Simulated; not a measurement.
# PbS: single points about a listed cell, part 2 of 2

A set of self-consistent runs on PbS under moves of single atoms, swapped elements, distortions that keep the symmetry, to map its energy surface near the listed cell.

DFT PBE, scalar-relativistic, plane waves, PAW. Earlier steps stand in the parts before.

**8. A change within the space group**

Against the listed cell: strain xx, yy, zz, yz, xz, xy = +2.8, +2.8, +2.8, +0.0, +0.0, +0.0 %.

input.yaml reads:

```yaml
crystal:
  lattice:
    - [0.0, 3.04905775, 3.04905775]
    - [3.04905775, 0.0, 3.04905775]
    - [3.04905775, 3.04905775, 0.0]
  atoms:
    - { symbol: Pb, position: [0.0, 0.0, 0.0] }
    - { symbol: S, position: [0.5, 0.5, 0.5] }
basis:
  ecutwfc: 420
kpoints:
  mp_grid: { grid: [10, 10, 10] }
hamiltonian:
  xc: pbe
scf:
  occupations: { method: gaussian, width: 0.05 }
output:
  forces: true
  stress: true
  eigenvalues: true
```

On the command line:

```bash
$ dft run input.yaml --threads 1 --pin off --max-ram 1331MiB --backend cpu --events-out ev --progress --plain --runs-dir out
```

The program printed:

```text
Warning: RAYON_NUM_THREADS=1 ignored (pool sized by the plan → 1); use --threads N
Engine: dft, x86_64-unknown-linux-gnu
Pseudopotentials: kind: paw
Pseudopotential: Pb, paw, valence charge 14, recommended cutoff 420 eV (normal), Pb.paw
Pseudopotential: S, paw, valence charge 6, recommended cutoff 420 eV (normal), S.paw
Functional definition: PBE
  parameter kappa = 0.804
  parameter beta = 0.06672455060314922
  exchange = pbe_x(kappa = kappa, mu = beta*pi^2/3)
  correlation = pbe_c(beta = beta)
Crystal: 2 atoms, lattice volume = 56.693 Å³
Basis set: ecut = 420 eV, 1067 PW (Γ), exchange–correlation on 60×60×60 points (8 copies of the dense FFT grid, shifted against one another)
Bands: 14, of which v1, the nominal top of the filled ones, is band 10 counted from 1 (9 counted from 0)
Symmetry: 48 space group operations
Space group: Fm-3m (ITA 225), of the structure as read, at distance tolerance 3.8e-5 Å
k-points: 47 of 1000
Non-local potential: Pb, projectors of the file, l = 0: 2, l = 1: 2, l = 2: 2, l = 3: 2
Non-local potential: S, projectors of the file, l = 0: 2, l = 1: 2, l = 2: 2
PAW form: soft (Blöchl's): semilocal exchange-correlation on the pseudo side does not see the compensation charge
PAW one-centre angular grid: Pb, 590 points (default); XC on 64 Gauss nodes
PAW one-centre angular grid: S, 110 points (default); XC on 64 Gauss nodes
Initial density: superposition of atomic densities (neutral atoms: chi_scale 0, normalization atom), corrected by the library's trained network
Initial wavefunctions: pseudopotential atomic-orbital guess
Functional: x = pbe(κ = 0.804, μ = 0.2195149727645171), c = pbe(β = 0.06672455060314922)
SCF iter   1: F=—  HF=-12809.555746 eV  |F-HF|=—  |Δ(HF+E_count)|=         —  Δρ=1.18e-3  dr2=1.48e-3  ethr=1.77e-3  ⟨swp⟩=6.0  Hψ=3856  notcnv=0
preconditioner: auto → none  [insulator: Δε(μ)=0.638 eV  Ē_g=15.206 eV  σ=0.050 eV  W_gap=1.00  n_scr=14 (ndim 8)  ℏωp=22.1 eV  f_vac=0.004  D(μ)=0.00/eV (n_scr^D=0)  ε∞_Penn≈3.1]
SCF iter   2: F=—  HF=-12809.554280 eV  |F-HF|=—  |Δ(HF+E_count)|=   1.47e-3  Δρ=4.99e-4  dr2=1.38e-4  ethr=7.40e-6  ⟨swp⟩=2.0  Hψ=1434  notcnv=0
SCF iter   3: F=—  HF=-12809.554280 eV  |F-HF|=—  |Δ(HF+E_count)|=   5.13e-7  Δρ=1.70e-4  dr2=1.70e-5  ethr=6.90e-7  ⟨swp⟩=2.1  Hψ=1026  notcnv=0
SCF iter   4: F=—  HF=-12809.554275 eV  |F-HF|=—  |Δ(HF+E_count)|=   5.14e-6  Δρ=4.84e-5  dr2=1.45e-6  ethr=8.50e-8  ⟨swp⟩=2.1  Hψ=805  notcnv=0
iter 5 did not close the SCF: its close was put off for the readings that it lacked (scf_convergence_deferred on its scf_iter line)
SCF iter   5: F=-12809.554275 eV  HF=-12809.554275 eV  |F-HF|=4.72e-9  |Δ(HF+E_count)|=   4.20e-7  Δρ=5.64e-6  dr2=1.79e-8  ethr=7.25e-9  ⟨swp⟩=3.0  Hψ=1130  notcnv=0
SCF iter   6: F=-12809.554275 eV  HF=-12809.554275 eV  |F-HF|=5.09e-11  |Δ(HF+E_count)|=   4.76e-9  Δρ=2.93e-7  dr2=3.05e-11  ethr=8.95e-11  ⟨swp⟩=2.2  Hψ=2371  notcnv=0
SCF 1 converged in 6 iterations: F = -12809.554275 eV  dr2 = 3.05e-11
SCF converged after 6 iterations
Free energy (F): -12809.554275 eV
Harris-Foulkes:  -12809.554275 eV  (|F-HF|=5.09e-11)
Internal energy: -12809.554275 eV  (E = F + TS)
E sigma→0 (E₀):  -12809.554275 eV
Fermi energy:    7.439855 eV
--- Per-component energies (eV) ---
  E_band       = -75.320475
  E_kinetic    = 391.318858
  E_local      = -1282.185231  (includes V_loc(G=0)·N_el)
  E_nonlocal   = 378.358288
  E_hartree    = 495.737329
  E_xc         = -317.587700
  E_vxc        = -219.200135  (∫ρ·V_xc dr)
  E_paw        = -11003.188083  (= ΣΔE_a)
  E_vpaw       = -335.087004  (= ΣTr[D̂ρ^β])
  E_aug_tail   = 0.000052  (compensation charges beyond the density's cutoff)
  E_ewald      = -1472.007787
  E_smearing   = -0.000000  (= −TS)
  E_closure    = 0.000000  (closes the sum)
  Σ components = -12809.554275   (vs F -12809.554275, Δ=0.00e0)
--- Forces (eV/Å), atoms counted from 1 ---
  atom   1  Pb    -0.00000000    -0.00000000    -0.00000000
  atom   2  S      0.00000000    -0.00000000    -0.00000000
  max |Σ_I F_I| component: 3.62e-30 eV/Å
--- Stress (GPa, compression-positive) ---
       -2.120578      -0.000000       0.000000
       -0.000000      -2.120578      -0.000000
       -0.000000       0.000000      -2.120578
  P = ⅓ Tr σ = -2.1206 GPa (-21.206 kbar)
--- Band table (eV; the first three rows and the last of 47) ---
  k-point 0: bands = ["-9.5254", "-9.5254", "-9.5254", "-9.5077", "-9.5077", "-5.6915", "1.0215", "5.4170", "5.4170", "5.4170", "12.1601", "12.1601", "12.1601", "14.0973"]
  k-point 1: bands = ["-9.5249", "-9.5235", "-9.5235", "-9.5085", "-9.5085", "-5.6169", "0.8008", "5.4398", "5.4398", "5.5756", "11.3961", "11.7115", "11.7115", "14.0283"]
  k-point 2: bands = ["-9.5239", "-9.5223", "-9.5223", "-9.5067", "-9.5067", "-5.4044", "0.2525", "5.5065", "5.5065", "5.9506", "10.1491", "10.8608", "10.8608", "14.0145"]
  k-point 46: bands = ["-9.5803", "-9.5224", "-9.5035", "-9.5034", "-9.4815", "-4.3032", "-0.4192", "3.1519", "3.6318", "6.0568", "9.7825", "11.6395", "12.0017", "14.3912"]
```

Wall time 5.3 s (1 thread of an x86-64 CPU, shared host); peak memory 0.36 GiB.

**9. A change within the space group**

Against the listed cell: strain xx, yy, zz, yz, xz, xy = +0.7, +0.7, +0.7, +0.0, +0.0, +0.0 %.

input.yaml, as its differences from that of step 8:

```diff
@@ -2,5 +2,5 @@
   lattice:
-    - [0.0, 3.04905775, 3.04905775]
-    - [3.04905775, 0.0, 3.04905775]
-    - [3.04905775, 3.04905775, 0.0]
+    - [0.0, 2.9846876, 2.9846876]
+    - [2.9846876, 0.0, 2.9846876]
+    - [2.9846876, 2.9846876, 0.0]
   atoms:
```

On the command line:

```bash
$ dft run input.yaml --threads 1 --pin off --max-ram 1331MiB --backend cpu --events-out ev --progress --plain --runs-dir out
```

The program printed:

```text
Warning: RAYON_NUM_THREADS=1 ignored (pool sized by the plan → 1); use --threads N
Engine: dft, x86_64-unknown-linux-gnu
Pseudopotentials: kind: paw
Pseudopotential: Pb, paw, valence charge 14, recommended cutoff 420 eV (normal), Pb.paw
Pseudopotential: S, paw, valence charge 6, recommended cutoff 420 eV (normal), S.paw
Functional definition: PBE
  parameter kappa = 0.804
  parameter beta = 0.06672455060314922
  exchange = pbe_x(kappa = kappa, mu = beta*pi^2/3)
  correlation = pbe_c(beta = beta)
Crystal: 2 atoms, lattice volume = 53.177 Å³
Basis set: ecut = 420 eV, 1037 PW (Γ), exchange–correlation on 60×60×60 points (8 copies of the dense FFT grid, shifted against one another)
Bands: 14, of which v1, the nominal top of the filled ones, is band 10 counted from 1 (9 counted from 0)
Symmetry: 48 space group operations
Space group: Fm-3m (ITA 225), of the structure as read, at distance tolerance 3.8e-5 Å
k-points: 47 of 1000
Non-local potential: Pb, projectors of the file, l = 0: 2, l = 1: 2, l = 2: 2, l = 3: 2
Non-local potential: S, projectors of the file, l = 0: 2, l = 1: 2, l = 2: 2
PAW form: soft (Blöchl's): semilocal exchange-correlation on the pseudo side does not see the compensation charge
PAW one-centre angular grid: Pb, 590 points (default); XC on 64 Gauss nodes
PAW one-centre angular grid: S, 110 points (default); XC on 64 Gauss nodes
Initial density: superposition of atomic densities (neutral atoms: chi_scale 0, normalization atom), corrected by the library's trained network
Initial wavefunctions: pseudopotential atomic-orbital guess
Functional: x = pbe(κ = 0.804, μ = 0.2195149727645171), c = pbe(β = 0.06672455060314922)
SCF iter   1: F=—  HF=-12809.568729 eV  |F-HF|=—  |Δ(HF+E_count)|=         —  Δρ=9.92e-4  dr2=8.52e-4  ethr=1.77e-3  ⟨swp⟩=6.2  Hψ=3896  notcnv=0
preconditioner: auto → none  [insulator: Δε(μ)=0.433 eV  Ē_g=15.399 eV  σ=0.050 eV  W_gap=1.00  n_scr=14 (ndim 8)  ℏωp=22.8 eV  f_vac=0.001  D(μ)=0.00/eV (n_scr^D=0)  ε∞_Penn≈3.2]
SCF iter   2: F=—  HF=-12809.567584 eV  |F-HF|=—  |Δ(HF+E_count)|=   1.14e-3  Δρ=5.00e-4  dr2=1.52e-4  ethr=4.26e-6  ⟨swp⟩=2.1  Hψ=1489  notcnv=0
SCF iter   3: F=—  HF=-12809.567583 eV  |F-HF|=—  |Δ(HF+E_count)|=   1.12e-6  Δρ=1.68e-4  dr2=1.64e-5  ethr=7.61e-7  ⟨swp⟩=2.0  Hψ=1048  notcnv=0
SCF iter   4: F=—  HF=-12809.567588 eV  |F-HF|=—  |Δ(HF+E_count)|=   5.35e-6  Δρ=4.74e-5  dr2=1.11e-6  ethr=8.20e-8  ⟨swp⟩=2.0  Hψ=818  notcnv=0
iter 5 did not close the SCF: its close was put off for the readings that it lacked (scf_convergence_deferred on its scf_iter line)
SCF iter   5: F=-12809.567588 eV  HF=-12809.567588 eV  |F-HF|=5.07e-9  |Δ(HF+E_count)|=   7.48e-8  Δρ=4.20e-6  dr2=5.22e-9  ethr=5.54e-9  ⟨swp⟩=2.0  Hψ=1120  notcnv=0
SCF iter   6: F=-12809.567588 eV  HF=-12809.567588 eV  |F-HF|=8.55e-11  |Δ(HF+E_count)|=   8.11e-9  Δρ=5.55e-7  dr2=1.56e-10  ethr=2.61e-11  ⟨swp⟩=2.5  Hψ=2589  notcnv=0
SCF 1 converged in 6 iterations: F = -12809.567588 eV  dr2 = 1.56e-10
SCF converged after 6 iterations
Free energy (F): -12809.567588 eV
Harris-Foulkes:  -12809.567588 eV  (|F-HF|=8.55e-11)
Internal energy: -12809.567588 eV  (E = F + TS)
E sigma→0 (E₀):  -12809.567588 eV
Fermi energy:    8.350192 eV
--- Per-component energies (eV) ---
  E_band       = -59.945335
  E_kinetic    = 393.158287
  E_local      = -1235.487201  (includes V_loc(G=0)·N_el)
  E_nonlocal   = 378.495520
  E_hartree    = 479.720263
  E_xc         = -318.377611
  E_vxc        = -220.275822  (∫ρ·V_xc dr)
  E_paw        = -11003.322615  (= ΣΔE_a)
  E_vpaw       = -335.277102  (= ΣTr[D̂ρ^β])
  E_aug_tail   = 0.000048  (compensation charges beyond the density's cutoff)
  E_ewald      = -1503.754280
  E_smearing   = -0.000000  (= −TS)
  E_closure    = 0.000000  (closes the sum)
  Σ components = -12809.567588   (vs F -12809.567588, Δ=0.00e0)
--- Forces (eV/Å), atoms counted from 1 ---
  atom   1  Pb    -0.00000000     0.00000000     0.00000000
  atom   2  S      0.00000000     0.00000000     0.00000000
  max |Σ_I F_I| component: 1.91e-30 eV/Å
--- Stress (GPa, compression-positive) ---
        1.092912       0.000000       0.000000
        0.000000       1.092912       0.000000
        0.000000      -0.000000       1.092912
  P = ⅓ Tr σ = 1.0929 GPa (10.929 kbar)
--- Band table (eV; the first three rows and the last of 47) ---
  k-point 0: bands = ["-8.6491", "-8.6491", "-8.6491", "-8.6327", "-8.6327", "-5.2748", "2.0907", "6.0716", "6.0716", "6.0716", "13.3099", "13.3099", "13.3099", "14.9008"]
  k-point 1: bands = ["-8.6486", "-8.6468", "-8.6468", "-8.6336", "-8.6336", "-5.1918", "1.8097", "6.0975", "6.0975", "6.2825", "12.4538", "12.7835", "12.7835", "14.8736"]
  k-point 2: bands = ["-8.6478", "-8.6478", "-8.6475", "-8.6290", "-8.6290", "-4.9540", "1.1386", "6.1728", "6.1728", "6.7539", "11.1239", "11.8350", "11.8350", "14.8843"]
  k-point 46: bands = ["-8.7366", "-8.6459", "-8.6282", "-8.6211", "-8.5925", "-3.6461", "0.3405", "3.6210", "4.1384", "6.8438", "10.7453", "12.5733", "13.0554", "15.4568"]
```

Run time: 7.3 s. Hardware: 1 thread of an x86-64 CPU, shared host; peak memory 0.35 GiB.

**10. One element swapped, cell strained: S → Te, first probe**

What differs from the listed cell: Te takes all sites of S, and lengths are scaled by 1.079 as a first guess of the size; strain xx, yy, zz, yz, xz, xy = +0.6, +0.6, +0.6, +0.0, +0.0, +0.0 %.

input.yaml reads:

```yaml
crystal:
  lattice:
    - [0.0, 3.2195572754, 3.2195572754]
    - [3.2195572754, 0.0, 3.2195572754]
    - [3.2195572754, 3.2195572754, 0.0]
  atoms:
    - { symbol: Pb, position: [0.0, 0.0, 0.0] }
    - { symbol: Te, position: [0.5, 0.5, 0.5] }
basis:
  ecutwfc: 420
kpoints:
  mp_grid: { grid: [6, 6, 6] }
hamiltonian:
  xc: pbe
scf:
  occupations: { method: gaussian, width: 0.1 }
output:
  forces: true
  stress: true
  eigenvalues: true
```

On the command line:

```bash
$ dft run input.yaml --threads 1 --pin off --max-ram 1331MiB --backend cpu --events-out ev --progress --plain --runs-dir out
```

The program printed:

```text
[... 32 lines left out ...]
SCF 1 converged in 7 iterations: F = -18887.154452 eV  dr2 = 6.98e-9
SCF converged after 7 iterations
Free energy (F): -18887.154452 eV
Harris-Foulkes:  -18887.154452 eV  (|F-HF|=8.89e-9)
Internal energy: -18887.154452 eV  (E = F + TS)
E sigma→0 (E₀):  -18887.154452 eV
Fermi energy:    9.233157 eV
--- Per-component energies (eV) ---
  E_band       = -312.405645
  E_kinetic    = 468.687815
  E_local      = -2369.429124  (includes V_loc(G=0)·N_el)
  E_nonlocal   = 39.835363
  E_hartree    = 1249.093188
  E_xc         = -345.714010
  E_vxc        = -237.317959  (∫ρ·V_xc dr)
  E_paw        = -15066.568718  (= ΣΔE_a)
  E_vpaw       = -712.362673  (= ΣTr[D̂ρ^β])
  E_aug_tail   = -0.000156  (compensation charges beyond the density's cutoff)
  E_ewald      = -2863.058810
  E_smearing   = -0.000000  (= −TS)
  E_closure    = 0.000000  (closes the sum)
  Σ components = -18887.154452   (vs F -18887.154452, Δ=0.00e0)
--- Forces (eV/Å), atoms counted from 1 ---
  atom   1  Pb    -0.00000000     0.00000000     0.00000000
  atom   2  Te     0.00000000    -0.00000000     0.00000000
  max |Σ_I F_I| component: 3.34e-29 eV/Å
--- Stress (GPa, compression-positive) ---
        2.667305       0.000000       0.000000
        0.000000       2.667305       0.000000
        0.000000       0.000000       2.667305
  P = ⅓ Tr σ = 2.6673 GPa (26.673 kbar)
--- Band table (eV; the first three rows and the last of 16) ---
  k-point 0: bands = ["-27.3266", "-27.3266", "-27.3209", "-27.3209", "-27.3209", "-7.8756", "-7.8756", "-7.8663", "-7.8663", "-7.8663", "-3.2382", "3.3108", "7.4812", "7.4812", "7.4812", "12.9617", "12.9617", "12.9617", "14.6661"]
  k-point 1: bands = ["-27.3266", "-27.3266", "-27.3209", "-27.3208", "-27.3208", "-7.8793", "-7.8793", "-7.8657", "-7.8623", "-7.8623", "-2.9984", "2.5545", "7.5538", "7.5538", "7.8929", "11.7721", "12.0113", "12.0113", "14.5155"]
  k-point 2: bands = ["-27.3265", "-27.3265", "-27.3207", "-27.3206", "-27.3206", "-7.8880", "-7.8880", "-7.8647", "-7.8532", "-7.8532", "-2.3430", "1.1206", "7.7706", "7.7706", "8.4889", "10.3239", "10.7060", "10.7060", "15.4766"]
  k-point 15: bands = ["-27.3268", "-27.3263", "-27.3209", "-27.3203", "-27.3200", "-7.9287", "-7.8737", "-7.8679", "-7.8493", "-7.8394", "-1.4043", "1.0250", "4.6265", "5.4565", "7.5824", "11.6772", "13.1734", "14.8951", "14.9509"]
```

Run time: 6.1 s. Hardware: 1 thread of an x86-64 CPU, shared host; peak memory 0.34 GiB.

**11. One element swapped, cell strained: S → Te**

input.yaml, as its differences from that of step 10:

```diff
@@ -11,3 +11,3 @@
 kpoints:
-  mp_grid: { grid: [6, 6, 6] }
+  mp_grid: { grid: [8, 8, 8] }
 hamiltonian:
@@ -15,3 +15,3 @@
 scf:
-  occupations: { method: gaussian, width: 0.1 }
+  occupations: { method: gaussian, width: 0.02 }
 output:
```

On the command line:

```bash
$ dft run input.yaml --threads 1 --pin off --max-ram 1331MiB --backend cpu --events-out ev --progress --plain --runs-dir out
```

The program printed:

```text
Warning: RAYON_NUM_THREADS=1 ignored (pool sized by the plan → 1); use --threads N
Engine: dft, x86_64-unknown-linux-gnu
Pseudopotentials: kind: paw
Pseudopotential: Pb, paw, valence charge 14, recommended cutoff 420 eV (normal), Pb.paw
Pseudopotential: Te, paw, valence charge 16, recommended cutoff 420 eV (normal), Te.paw
Functional definition: PBE
  parameter kappa = 0.804
  parameter beta = 0.06672455060314922
  exchange = pbe_x(kappa = kappa, mu = beta*pi^2/3)
  correlation = pbe_c(beta = beta)
Crystal: 2 atoms, lattice volume = 66.745 Å³
Basis set: ecut = 420 eV, 1291 PW (Γ), exchange–correlation on 64×64×64 points (8 copies of the dense FFT grid, shifted against one another)
Bands: 19, of which v1, the nominal top of the filled ones, is band 15 counted from 1 (14 counted from 0)
Symmetry: 48 space group operations
Space group: Fm-3m (ITA 225), of the structure as read, at distance tolerance 4.1e-5 Å
k-points: 29 of 512
Non-local potential: Pb, projectors of the file, l = 0: 2, l = 1: 2, l = 2: 2, l = 3: 2
Non-local potential: Te, projectors of the file, l = 0: 2, l = 1: 2, l = 2: 2, l = 3: 2
PAW form: soft (Blöchl's): semilocal exchange-correlation on the pseudo side does not see the compensation charge
PAW one-centre angular grid: Pb, 590 points (default); XC on 64 Gauss nodes
PAW one-centre angular grid: Te, 590 points (default); XC on 64 Gauss nodes
Initial density: superposition of atomic densities (neutral atoms: chi_scale 0, normalization atom), corrected by the library's trained network
Initial wavefunctions: pseudopotential atomic-orbital guess
Functional: x = pbe(κ = 0.804, μ = 0.2195149727645171), c = pbe(β = 0.06672455060314922)
SCF iter   1: F=—  HF=-18887.155448 eV  |F-HF|=—  |Δ(HF+E_count)|=         —  Δρ=5.11e-4  dr2=1.54e-4  ethr=1.77e-3  ⟨swp⟩=6.7  Hψ=2918  notcnv=0
preconditioner: auto → none  [insulator: Δε(μ)=0.705 eV  Ē_g=14.765 eV  σ=0.020 eV  W_gap=1.00  n_scr=14 (ndim 8)  ℏωp=20.3 eV  f_vac=0.013  D(μ)=0.00/eV (n_scr^D=0)  ε∞_Penn≈2.9]
SCF iter   2: F=—  HF=-18887.153590 eV  |F-HF|=—  |Δ(HF+E_count)|=   1.86e-3  Δρ=3.79e-4  dr2=8.02e-5  ethr=5.13e-7  ⟨swp⟩=3.1  Hψ=1531  notcnv=0
SCF iter   3: F=—  HF=-18887.153590 eV  |F-HF|=—  |Δ(HF+E_count)|=   4.37e-7  Δρ=1.89e-4  dr2=1.49e-5  ethr=2.67e-7  ⟨swp⟩=2.0  Hψ=772  notcnv=0
SCF iter   4: F=—  HF=-18887.153615 eV  |F-HF|=—  |Δ(HF+E_count)|=   2.53e-5  Δρ=6.53e-5  dr2=3.20e-6  ethr=4.98e-8  ⟨swp⟩=2.0  Hψ=986  notcnv=0
SCF iter   5: F=—  HF=-18887.153614 eV  |F-HF|=—  |Δ(HF+E_count)|=   1.61e-6  Δρ=3.20e-5  dr2=8.16e-7  ethr=1.07e-8  ⟨swp⟩=2.0  Hψ=977  notcnv=0
SCF iter   6: F=-18887.153613 eV  HF=-18887.153613 eV  |F-HF|=1.06e-7  |Δ(HF+E_count)|=   2.73e-7  Δρ=1.07e-5  dr2=8.77e-8  ethr=3.33e-10  ⟨swp⟩=4.6  Hψ=2884  notcnv=0
SCF 1 converged in 6 iterations: F = -18887.153613 eV  dr2 = 8.77e-8
SCF converged after 6 iterations
Free energy (F): -18887.153613 eV
Harris-Foulkes:  -18887.153613 eV  (|F-HF|=1.06e-7)
Internal energy: -18887.153613 eV  (E = F + TS)
E sigma→0 (E₀):  -18887.153613 eV
Fermi energy:    9.233585 eV
--- Per-component energies (eV) ---
  E_band       = -312.403847
  E_kinetic    = 468.689839
  E_local      = -2369.447458  (includes V_loc(G=0)·N_el)
  E_nonlocal   = 39.840671
  E_hartree    = 1249.111201
  E_xc         = -345.714320
  E_vxc        = -237.318762  (∫ρ·V_xc dr)
  E_paw        = -15066.574580  (= ΣΔE_a)
  E_vpaw       = -712.372102  (= ΣTr[D̂ρ^β])
  E_aug_tail   = -0.000156  (compensation charges beyond the density's cutoff)
  E_ewald      = -2863.058810
  E_smearing   = -0.000000  (= −TS)
  E_closure    = -0.000000  (closes the sum)
  Σ components = -18887.153613   (vs F -18887.153613, Δ=0.00e0)
--- Forces (eV/Å), atoms counted from 1 ---
  atom   1  Pb    -0.00000000     0.00000000     0.00000000
  atom   2  Te     0.00000000    -0.00000000    -0.00000000
  max |Σ_I F_I| component: 3.19e-29 eV/Å
--- Stress (GPa, compression-positive) ---
        2.657519       0.000000      -0.000000
       -0.000000       2.657519      -0.000000
       -0.000000      -0.000000       2.657519
  P = ⅓ Tr σ = 2.6575 GPa (26.575 kbar)
--- Band table (eV; the first three rows and the last of 29) ---
  k-point 0: bands = ["-27.3278", "-27.3278", "-27.3221", "-27.3221", "-27.3221", "-7.8744", "-7.8744", "-7.8653", "-7.8653", "-7.8653", "-3.2380", "3.3113", "7.4812", "7.4812", "7.4812", "12.9622", "12.9622", "12.9622", "14.6664"]
  k-point 1: bands = ["-27.3278", "-27.3278", "-27.3221", "-27.3221", "-27.3221", "-7.8765", "-7.8765", "-7.8649", "-7.8630", "-7.8630", "-3.1022", "2.8573", "7.5216", "7.5216", "7.7389", "12.1788", "12.3560", "12.3560", "14.4983"]
  k-point 2: bands = ["-27.3277", "-27.3277", "-27.3220", "-27.3219", "-27.3219", "-7.8825", "-7.8825", "-7.8641", "-7.8567", "-7.8567", "-2.7112", "1.8492", "7.6470", "7.6470", "8.2064", "10.9909", "11.3137", "11.3137", "14.8169"]
  k-point 28: bands = ["-27.3279", "-27.3275", "-27.3218", "-27.3218", "-27.3212", "-7.9218", "-7.8771", "-7.8577", "-7.8577", "-7.8384", "-1.3596", "0.8625", "5.0097", "5.0097", "8.4966", "10.5345", "14.0980", "14.0980", "15.7517"]
```

Run time: 8.8 s. Hardware: 1 thread of an x86-64 CPU, shared host; peak memory 0.37 GiB.

**12. Summary of results**

This closing draws on all 2 parts.

| step | case | energy (meV/atom) | pressure (GPa) | largest force (eV/Å) | gap on the mesh (eV) |
| --- | --- | --- | --- | --- | --- |
| 2 | a distortion that keeps the symmetry | +0.0 | 10.7 | 0.00 | 0.12 |
| 5 | a single atom displaced | -103.8 | 2.3 | 0.03 | 0.38 |
| 8 | a change within the space group | -102.9 | -2.1 | 0.00 | 0.63 |
| 9 | a change within the space group | -109.6 | 1.1 | 0.00 | 0.43 |
| 11 | one element swapped, cell strained: S → Te | n/a | 2.7 | 0.00 | 0.71 |

Energies are counted from step 2, with the smearing taken to zero. Other atoms or functionals have another zero of energy (n/a). 

In words: Among the distorted cells of the listed formula and level the gap runs from 0.12 eV to 0.63 eV. These runs have no spin-orbit coupling; with Pb, Te it would split and shift bands.

These are semilocal Kohn-Sham gaps, which aren't the measured quantity. Such gaps usually fall short of the measured ones; spin-orbit coupling, left out here, narrows gaps with Pb, Te, so the two errors partly cancel.
